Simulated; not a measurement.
# InSb: a listed cell, distorted in several ways, part 2 of 2

How do energy, forces, pressure and gap of InSb change under random distortions, further strains and shifts, swapped elements, distortions that keep the symmetry? Each case is one self-consistent run.

DFT PBE, scalar-relativistic, plane waves, PAW.

## Step 6: A change within the space group

The change: strain xx, yy, zz, yz, xz, xy = +1.5, +1.5, +1.5, +0.0, +0.0, +0.0 %.

The input, input.yaml:

```yaml
crystal:
  lattice:
    - [3.8652998513, 0.0, 0.0]
    - [0.0, 3.8652998513, 0.0]
    - [0.0, 0.0, 3.8652998513]
  atoms:
    - { symbol: In, position: [0.0, 0.0, 0.0] }
    - { symbol: Sb, position: [0.5, 0.5, 0.5] }
basis:
  ecutwfc: 420
kpoints:
  mp_grid: { grid: [12, 12, 12] }
hamiltonian:
  xc: pbe
scf:
  occupations: { method: gaussian, width: 0.1 }
output:
  forces: true
  stress: true
  eigenvalues: true
```

Command:

```
$ dft run input.yaml --threads 1 --pin off --max-ram 1331MiB --backend cpu --events-out ev --progress --plain --runs-dir out
```

What it wrote:

```text
Warning: RAYON_NUM_THREADS=1 ignored (pool sized by the plan → 1); use --threads N
Engine: dft, x86_64-unknown-linux-gnu
Pseudopotentials: kind: paw
Pseudopotential: In, paw, valence charge 13, recommended cutoff 420 eV (normal), In.paw
Pseudopotential: Sb, paw, valence charge 15, recommended cutoff 420 eV (normal), Sb.paw
Functional definition: PBE
  parameter kappa = 0.804
  parameter beta = 0.06672455060314922
  exchange = pbe_x(kappa = kappa, mu = beta*pi^2/3)
  correlation = pbe_c(beta = beta)
Crystal: 2 atoms, lattice volume = 57.750 Å³
Basis set: ecut = 420 eV, 1141 PW (Γ), exchange–correlation on 54×54×54 points (8 copies of the dense FFT grid, shifted against one another)
Bands: 18, of which v1, the nominal top of the filled ones, is band 14 counted from 1 (13 counted from 0)
Symmetry: 48 space group operations
Space group: Pm-3m (ITA 221), of the structure as read, at distance tolerance 3.9e-5 Å
k-points: 84 of 1728
Non-local potential: In, projectors of the file, l = 0: 2, l = 1: 2, l = 2: 2, l = 3: 2
Non-local potential: Sb, projectors of the file, l = 0: 2, l = 1: 2, l = 2: 2, l = 3: 2
PAW form: soft (Blöchl's): semilocal exchange-correlation on the pseudo side does not see the compensation charge
PAW one-centre angular grid: In, 590 points (default); XC on 64 Gauss nodes
PAW one-centre angular grid: Sb, 590 points (default); XC on 64 Gauss nodes
Initial density: superposition of atomic densities (neutral atoms: chi_scale 0, normalization atom), corrected by the library's trained network
Initial wavefunctions: pseudopotential atomic-orbital guess
Functional: x = pbe(κ = 0.804, μ = 0.2195149727645171), c = pbe(β = 0.06672455060314922)
SCF iter   1: F=—  HF=-12082.118886 eV  |F-HF|=—  |Δ(HF+E_count)|=         —  Δρ=1.49e-3  dr2=2.92e-3  ethr=1.77e-3  ⟨swp⟩=6.5  Hψ=17193  notcnv=0  defer=57
automatic band count: the SCF goes on with 22 bands, as 18 were too few: the levels above may hold too much charge
preconditioner: auto → Kerker (q_TF=auto, 2.418 Å⁻¹)  [metal: Δε(μ)=0.032 eV  Ē_g=16.534 eV  σ=0.100 eV  W_gap=0.17  n_scr=18 (ndim 8)  ℏωp=20.7 eV  f_vac=0.000  D(μ)=1.16/eV (n_scr^D=6)]
SCF iter   2: F=—  HF=-12082.116985 eV  |F-HF|=—  |Δ(HF+E_count)|=   1.90e-3  Δρ=8.11e-4  dr2=9.48e-4  ethr=1.04e-5  ⟨swp⟩=2.0  Hψ=3052  notcnv=0  defer=91
SCF iter   3: F=—  HF=-12082.116792 eV  |F-HF|=—  |Δ(HF+E_count)|=   1.93e-4  Δρ=3.76e-4  dr2=1.13e-4  ethr=3.39e-6  ⟨swp⟩=2.8  Hψ=2373  notcnv=0  defer=91
SCF iter   4: F=—  HF=-12082.116749 eV  |F-HF|=—  |Δ(HF+E_count)|=   4.28e-5  Δρ=1.48e-4  dr2=1.24e-5  ethr=4.05e-7  ⟨swp⟩=2.4  Hψ=2231  notcnv=0  defer=91
SCF iter   5: F=—  HF=-12082.116754 eV  |F-HF|=—  |Δ(HF+E_count)|=   4.44e-6  Δρ=3.30e-5  dr2=5.08e-7  ethr=4.44e-8  ⟨swp⟩=2.0  Hψ=2813  notcnv=0  defer=91
SCF iter   6: F=—  HF=-12082.116754 eV  |F-HF|=—  |Δ(HF+E_count)|=   1.50e-8  Δρ=1.54e-5  dr2=1.17e-7  ethr=3.57e-10  ⟨swp⟩=9.5  Hψ=10273  notcnv=0
SCF iter   7: F=-12082.116754 eV  HF=-12082.116754 eV  |F-HF|=3.54e-9  |Δ(HF+E_count)|=   4.64e-8  Δρ=2.30e-6  dr2=4.10e-9  ethr=3.57e-10  ⟨swp⟩=4.0  Hψ=5324  notcnv=0
SCF 1 converged in 7 iterations: F = -12082.116754 eV  dr2 = 4.10e-9
SCF converged after 7 iterations
Free energy (F): -12082.116754 eV
Harris-Foulkes:  -12082.116754 eV  (|F-HF|=3.54e-9)
Internal energy: -12082.110984 eV  (E = F + TS)
E sigma→0 (E₀):  -12082.113869 eV
Entropy (-TS):   -0.005769 eV (-2.885 meV/atom)
Fermi energy:    9.605557 eV
--- Per-component energies (eV) ---
  E_band       = -200.022937
  E_kinetic    = 445.997141
  E_local      = -2634.714476  (includes V_loc(G=0)·N_el)
  E_nonlocal   = 727.726291
  E_hartree    = 1123.923853
  E_xc         = -353.504288
  E_vxc        = -194.916966  (∫ρ·V_xc dr)
  E_paw        = -8726.693724  (= ΣΔE_a)
  E_vpaw       = -791.966040  (= ΣTr[D̂ρ^β])
  E_aug_tail   = 0.000024  (compensation charges beyond the density's cutoff)
  E_ewald      = -2664.845805
  E_smearing   = -0.005769  (= −TS)
  E_closure    = -0.000000  (closes the sum)
  Σ components = -12082.116754   (vs F -12082.116754, Δ=0.00e0)
--- Forces (eV/Å), atoms counted from 1 ---
  atom   1  In    -0.00000000     0.00000000    -0.00000000
  atom   2  Sb     0.00000000     0.00000000     0.00000000
  max |Σ_I F_I| component: 3.93e-29 eV/Å
--- Stress (GPa, compression-positive) ---
       -1.975817      -0.000000       0.000000
       -0.000000      -1.975817       0.000000
        0.000000       0.000000      -1.975817
  P = ⅓ Tr σ = -1.9758 GPa (-19.758 kbar)
--- Band table (eV; the first three rows and the last of 84) ---
  k-point 0: bands = ["-19.3848", "-19.3848", "-19.3741", "-19.3741", "-19.3741", "-4.8377", "-4.8377", "-4.7472", "-4.7472", "-4.7472", "-1.3862", "7.2408", "9.0535", "9.0535", "9.0535", "13.7678", "13.7678", "17.4714", "17.4714", "17.4714", "21.8690", "21.8690"]
  k-point 1: bands = ["-19.3848", "-19.3838", "-19.3744", "-19.3744", "-19.3741", "-4.8373", "-4.8320", "-4.7497", "-4.7497", "-4.7470", "-1.3241", "6.8136", "9.1261", "9.1261", "9.2140", "13.8227", "14.2096", "17.0657", "17.1738", "17.1738", "21.0680", "21.2230"]
  k-point 2: bands = ["-19.3847", "-19.3810", "-19.3751", "-19.3751", "-19.3740", "-4.8363", "-4.8165", "-4.7567", "-4.7567", "-4.7467", "-1.1412", "5.8957", "9.3399", "9.3399", "9.5245", "13.9870", "15.1596", "16.3430", "16.4091", "16.4091", "19.8830", "21.0495"]
  k-point 83: bands = ["-19.3822", "-19.3822", "-19.3822", "-19.3612", "-19.3612", "-4.8299", "-4.8299", "-4.8299", "-4.6936", "-4.6936", "1.9393", "7.1382", "7.6444", "7.6444", "7.6444", "9.3956", "9.3956", "9.3956", "25.5222", "25.5222", "25.5222", "27.6997"]
```

It took 13 s on 1 thread of an x86-64 CPU, shared host; peak memory 0.41 GiB.

## Step 7: Changed: mp_grid.grid [8, 8, 8]

input.yaml: that of step 6 with these lines changed.

```diff
@@ -11,3 +11,3 @@
 kpoints:
-  mp_grid: { grid: [12, 12, 12] }
+  mp_grid: { grid: [8, 8, 8] }
 hamiltonian:
@@ -18,3 +18,3 @@
   forces: true
+  eigenvalues: true
   stress: true
-  eigenvalues: true
```

Command:

```
$ dft run input.yaml --threads 1 --pin off --max-ram 1331MiB --backend cpu --events-out ev --progress --plain --runs-dir out
```

What it wrote:

```text
Warning: RAYON_NUM_THREADS=1 ignored (pool sized by the plan → 1); use --threads N
[... 9 set-up lines as earlier in the session ...]
Crystal: 2 atoms, lattice volume = 57.750 Å³
Basis set: ecut = 420 eV, 1141 PW (Γ), exchange–correlation on 54×54×54 points (8 copies of the dense FFT grid, shifted against one another)
Bands: 18, of which v1, the nominal top of the filled ones, is band 14 counted from 1 (13 counted from 0)
[... 2 set-up lines as earlier in the session ...]
k-points: 35 of 512
[... 8 set-up lines as earlier in the session ...]
SCF iter   1: F=—  HF=-12082.092029 eV  |F-HF|=—  |Δ(HF+E_count)|=         —  Δρ=1.86e-3  dr2=5.04e-3  ethr=1.77e-3  ⟨swp⟩=7.0  Hψ=7320  notcnv=0  defer=21
automatic band count: the SCF goes on with 22 bands, as 18 were too few: the levels above may hold too much charge
preconditioner: auto → Resta (q_TF=auto, 2.418 Å⁻¹)  ε∞=2.6  [insulator: Δε(μ)=0.129 eV  Ē_g=16.539 eV  σ=0.100 eV  W_gap=0.58  n_scr=18 (ndim 8)  ℏωp=20.7 eV  f_vac=0.000  D(μ)=1.71/eV (n_scr^D=18)  ε∞_Penn≈2.6]
SCF iter   2: F=—  HF=-12082.089352 eV  |F-HF|=—  |Δ(HF+E_count)|=   2.68e-3  Δρ=6.73e-4  dr2=4.58e-4  ethr=1.80e-5  ⟨swp⟩=2.3  Hψ=1354  notcnv=0  defer=33
SCF iter   3: F=—  HF=-12082.089281 eV  |F-HF|=—  |Δ(HF+E_count)|=   7.07e-5  Δρ=2.08e-4  dr2=2.86e-5  ethr=1.64e-6  ⟨swp⟩=2.3  Hψ=994  notcnv=0  defer=33
SCF iter   4: F=—  HF=-12082.089296 eV  |F-HF|=—  |Δ(HF+E_count)|=   1.43e-5  Δρ=7.73e-5  dr2=2.83e-6  ethr=1.02e-7  ⟨swp⟩=2.3  Hψ=1030  notcnv=0  defer=33
SCF iter   5: F=—  HF=-12082.089297 eV  |F-HF|=—  |Δ(HF+E_count)|=   1.72e-6  Δρ=1.62e-5  dr2=1.83e-7  ethr=1.01e-8  ⟨swp⟩=2.0  Hψ=821  notcnv=0  defer=33
SCF iter   6: F=-12082.089297 eV  HF=-12082.089297 eV  |F-HF|=1.75e-10  |Δ(HF+E_count)|=   5.39e-8  Δρ=4.11e-6  dr2=6.76e-9  ethr=3.57e-10  ⟨swp⟩=9.3  Hψ=4148  notcnv=0
SCF 1 converged in 6 iterations: F = -12082.089297 eV  dr2 = 6.76e-9
SCF converged after 6 iterations
Free energy (F): -12082.089297 eV
Harris-Foulkes:  -12082.089297 eV  (|F-HF|=1.75e-10)
Internal energy: -12082.079786 eV  (E = F + TS)
E sigma→0 (E₀):  -12082.084542 eV
Entropy (-TS):   -0.009511 eV (-4.756 meV/atom)
Fermi energy:    9.614040 eV
--- Per-component energies (eV) ---
  E_band       = -199.858592
  E_kinetic    = 446.059216
  E_local      = -2634.890872  (includes V_loc(G=0)·N_el)
  E_nonlocal   = 727.754966
  E_hartree    = 1124.059100
  E_xc         = -353.528317
  E_vxc        = -194.945454  (∫ρ·V_xc dr)
  E_paw        = -8726.688098  (= ΣΔE_a)
  E_vpaw       = -791.958318  (= ΣTr[D̂ρ^β])
  E_aug_tail   = 0.000024  (compensation charges beyond the density's cutoff)
  E_ewald      = -2664.845805
  E_smearing   = -0.009511  (= −TS)
  E_closure    = -0.000000  (closes the sum)
  Σ components = -12082.089297   (vs F -12082.089297, Δ=0.00e0)
--- Forces (eV/Å), atoms counted from 1 ---
  atom   1  In    -0.00000000     0.00000000     0.00000000
  atom   2  Sb     0.00000000     0.00000000     0.00000000
  max |Σ_I F_I| component: 6.80e-29 eV/Å
--- Stress (GPa, compression-positive) ---
       -1.805147      -0.000000       0.000000
       -0.000000      -1.805147       0.000000
        0.000000       0.000000      -1.805147
  P = ⅓ Tr σ = -1.8051 GPa (-18.051 kbar)
--- Band table (eV; the first three rows and the last of 35) ---
  k-point 0: bands = ["-19.3656", "-19.3656", "-19.3552", "-19.3552", "-19.3552", "-4.8467", "-4.8467", "-4.7559", "-4.7559", "-4.7559", "-1.3799", "7.2409", "9.0583", "9.0583", "9.0583", "13.7698", "13.7698", "17.4717", "17.4717", "17.4717", "21.8705", "21.8705"]
  k-point 1: bands = ["-19.3656", "-19.3634", "-19.3557", "-19.3557", "-19.3551", "-4.8460", "-4.8343", "-4.7615", "-4.7615", "-4.7556", "-1.2409", "6.3862", "9.2210", "9.2210", "9.3633", "13.8934", "14.6908", "16.6676", "16.8337", "16.8337", "20.4757", "21.0786"]
  k-point 2: bands = ["-19.3654", "-19.3580", "-19.3571", "-19.3571", "-19.3550", "-4.8440", "-4.8045", "-4.7749", "-4.7749", "-4.7551", "-0.8421", "4.8709", "9.6857", "9.6857", "9.9135", "14.2598", "14.7018", "15.4461", "15.4461", "17.3224", "18.7715", "21.2691"]
  k-point 34: bands = ["-19.3632", "-19.3632", "-19.3632", "-19.3420", "-19.3420", "-4.8385", "-4.8385", "-4.8385", "-4.7027", "-4.7027", "1.9517", "7.1310", "7.6510", "7.6510", "7.6510", "9.3935", "9.3935", "9.3935", "25.5289", "25.5290", "25.5290", "27.7013"]
```

It took 5.8 s on 1 thread of an x86-64 CPU, shared host; peak memory 0.36 GiB.

```tsv
run	ending	energy change	pressure (GPa)	gap (eV)	force (eV/Å)	cycles	time
step 6	converged	0	-2.0	0.00	0.00	7	13 s
variant	converged	+13.7 meV/atom	-1.8	0.00	0.00	6	5.8 s
```

Changing the k-point mesh moves the energy by +13.7 meV/atom. The energy is not variational in the mesh, so the sign tells nothing. Cost: 6 SCF cycles against 7, 5.8 s against 13 s. These settings are too coarse to quote as the system's properties.

## Step 8: A random distortion, cell strained

The change: strain xx, yy, zz, yz, xz, xy = -6.8, -2.4, -2.1, +2.2, -1.1, +0.4 %; atoms moved by 0.06 Å root mean square, at most 0.06 Å.

The input, input.yaml:

```yaml
crystal:
  lattice:
    - [3.549607424, 0.0165252097, -0.0403611112]
    - [0.0165252097, 3.7150118268, 0.0828545075]
    - [-0.0403611112, 0.0828545075, 3.7269297776]
  atoms:
    - { symbol: In, position: [0.0081493792, -0.0133310502, 0.0020537591] }
    - { symbol: Sb, position: [0.4918506208, 0.5133310502, 0.4979462409] }
basis:
  ecutwfc: 420
kpoints:
  mp_grid: { grid: [10, 10, 10] }
hamiltonian:
  xc: pbe
scf:
  occupations: { method: gaussian, width: 0.1 }
output:
  forces: true
  stress: true
  eigenvalues: true
```

Command:

```
$ dft run input.yaml --threads 1 --pin off --max-ram 1331MiB --backend cpu --events-out ev --progress --plain --runs-dir out
```

What it wrote:

```text
Warning: RAYON_NUM_THREADS=1 ignored (pool sized by the plan → 1); use --threads N
[... 9 set-up lines as earlier in the session ...]
Crystal: 2 atoms, lattice volume = 49.115 Å³
Basis set: ecut = 420 eV, 963 PW (Γ), exchange–correlation on 48×50×50 points (8 copies of the dense FFT grid, shifted against one another)
Bands: 18, of which v1, the nominal top of the filled ones, is band 14 counted from 1 (13 counted from 0)
Symmetry: 1 space group operations
Space group: P1 (ITA 1), of the structure as read, at distance tolerance 3.7e-5 Å
k-points: 504 of 1000 (time reversal used)
[... 8 set-up lines as earlier in the session ...]
SCF iter   1: F=—  HF=-12081.992656 eV  |F-HF|=—  |Δ(HF+E_count)|=         —  Δρ=1.51e-3  dr2=2.27e-3  ethr=1.77e-3  ⟨swp⟩=6.0  Hψ=99623  notcnv=0  defer=264
automatic band count: the SCF goes on with 22 bands, as 18 were too few: the levels above may hold too much charge
preconditioner: auto → Kerker (q_TF=auto, 2.484 Å⁻¹)  [metal: Δε(μ)=0.008 eV  Ē_g=17.430 eV  σ=0.100 eV  W_gap=0.05  n_scr=18 (ndim 8)  ℏωp=22.5 eV  f_vac=0.000  D(μ)=1.08/eV (n_scr^D=6)]
SCF iter   2: F=—  HF=-12081.990976 eV  |F-HF|=—  |Δ(HF+E_count)|=   1.68e-3  Δρ=9.00e-4  dr2=8.14e-4  ethr=8.10e-6  ⟨swp⟩=2.0  Hψ=20581  notcnv=0  defer=456
SCF iter   3: F=—  HF=-12081.990823 eV  |F-HF|=—  |Δ(HF+E_count)|=   1.54e-4  Δρ=4.26e-4  dr2=1.14e-4  ethr=2.91e-6  ⟨swp⟩=3.0  Hψ=16873  notcnv=0  defer=456
SCF iter   4: F=—  HF=-12081.990783 eV  |F-HF|=—  |Δ(HF+E_count)|=   4.00e-5  Δρ=2.11e-4  dr2=1.53e-5  ethr=4.07e-7  ⟨swp⟩=2.1  Hψ=11045  notcnv=0  defer=456
SCF iter   5: F=—  HF=-12081.990773 eV  |F-HF|=—  |Δ(HF+E_count)|=   9.58e-6  Δρ=2.39e-5  dr2=1.79e-7  ethr=5.45e-8  ⟨swp⟩=2.0  Hψ=16750  notcnv=0  defer=456
SCF iter   6: F=-12081.990773 eV  HF=-12081.990773 eV  |F-HF|=3.96e-8  |Δ(HF+E_count)|=   1.30e-7  Δρ=1.14e-5  dr2=3.88e-8  ethr=3.57e-10  ⟨swp⟩=9.3  Hψ=61246  notcnv=0
SCF 1 converged in 6 iterations: F = -12081.990773 eV  dr2 = 3.88e-8
SCF converged after 6 iterations
Free energy (F): -12081.990773 eV
Harris-Foulkes:  -12081.990773 eV  (|F-HF|=3.96e-8)
Internal energy: -12081.985319 eV  (E = F + TS)
E sigma→0 (E₀):  -12081.988046 eV
Entropy (-TS):   -0.005454 eV (-2.727 meV/atom)
Fermi energy:    12.107626 eV
--- Per-component energies (eV) ---
  E_band       = -136.971499
  E_kinetic    = 450.734078
  E_local      = -2410.938926  (includes V_loc(G=0)·N_el)
  E_nonlocal   = 728.476258
  E_hartree    = 1042.987365
  E_xc         = -355.646887
  E_vxc        = -197.898948  (∫ρ·V_xc dr)
  E_paw        = -8727.569282  (= ΣΔE_a)
  E_vpaw       = -793.330088  (= ΣTr[D̂ρ^β])
  E_aug_tail   = 0.000024  (compensation charges beyond the density's cutoff)
  E_ewald      = -2810.027949
  E_smearing   = -0.005454  (= −TS)
  E_closure    = -0.000000  (closes the sum)
  Σ components = -12081.990773   (vs F -12081.990773, Δ=0.00e0)
--- Forces (eV/Å), atoms counted from 1 ---
  atom   1  In    -0.13945382     0.27215488    -0.12230876
  atom   2  Sb     0.13945562    -0.27216060     0.12231008
  max |Σ_I F_I| component: 5.72e-6 eV/Å
--- Stress (GPa, compression-positive) ---
        6.733966      -0.664925       0.873461
       -0.664925       7.383816      -1.726272
        0.873461      -1.726272       7.715468
  P = ⅓ Tr σ = 7.2778 GPa (72.778 kbar)
--- Band table (eV; the first three rows and the last of 504) ---
  k-point 0: bands = ["-17.0333", "-17.0095", "-17.0045", "-16.9967", "-16.9916", "-2.5999", "-2.5621", "-2.4394", "-2.4267", "-2.4149", "-0.0705", "10.4712", "10.8255", "11.2567", "11.9684", "15.9223", "16.4449", "20.5644", "21.4712", "21.9748", "24.3685", "24.5844"]
  k-point 1: bands = ["-17.0328", "-17.0076", "-17.0047", "-16.9970", "-16.9922", "-2.5972", "-2.5528", "-2.4449", "-2.4308", "-2.4167", "0.0329", "9.1586", "11.2128", "11.9233", "12.0927", "16.3164", "16.7804", "19.8804", "20.8879", "21.3427", "23.6297", "24.2386"]
  k-point 2: bands = ["-17.0316", "-17.0054", "-17.0025", "-16.9976", "-16.9937", "-2.5927", "-2.5264", "-2.4600", "-2.4434", "-2.4186", "0.3385", "7.5554", "11.5714", "12.4330", "12.6891", "16.6283", "18.0503", "18.8175", "19.6414", "20.0066", "22.2676", "24.4084"]
  k-point 503: bands = ["-17.0228", "-17.0159", "-17.0051", "-16.9779", "-16.9707", "-2.6001", "-2.5780", "-2.5692", "-2.3466", "-2.3256", "4.5132", "9.2147", "9.7116", "9.7840", "10.2476", "11.3373", "11.4017", "11.7192", "29.0745", "29.2176", "30.6891", "30.8740"]
```

Wall time 1.8 min (1 thread of an x86-64 CPU, shared host); peak memory 0.8 GiB.

## Step 9: Summary of results

This closing draws on all 2 parts.

```
step                                               case  energy (meV/atom)  pressure (GPa)  largest force (eV/Å)  gap on the mesh (eV)
   3  substitution of an element, cell strained: Sb → P                n/a            -7.8                  0.00                  0.00
   4                    a change within the space group               +0.0             7.3                  0.00                  0.00
   5                         a change within a subgroup             -28.5*            -3.1                  0.06                  0.00
   6                    a change within the space group              -52.9            -2.0                  0.00                  0.00
   8                 a random distortion, cell strained             +10.0*             7.3                  0.33                  0.00
```

Energies are counted from step 4, with the smearing taken to zero; a star marks another k mesh, which can shift energies by itself, so starred rows don't rank against the others. Other atoms or functionals have another zero of energy (n/a). A gap of 0.00 means none on the mesh at this level.

**Reading.** Among the distorted cells of the listed formula and level the largest force, 0.33 eV/Å, comes in step 8, shared by 2 atoms. The distorted cells of the listed formula and level show no gap on the mesh. Spin-orbit coupling is left out for Sb.
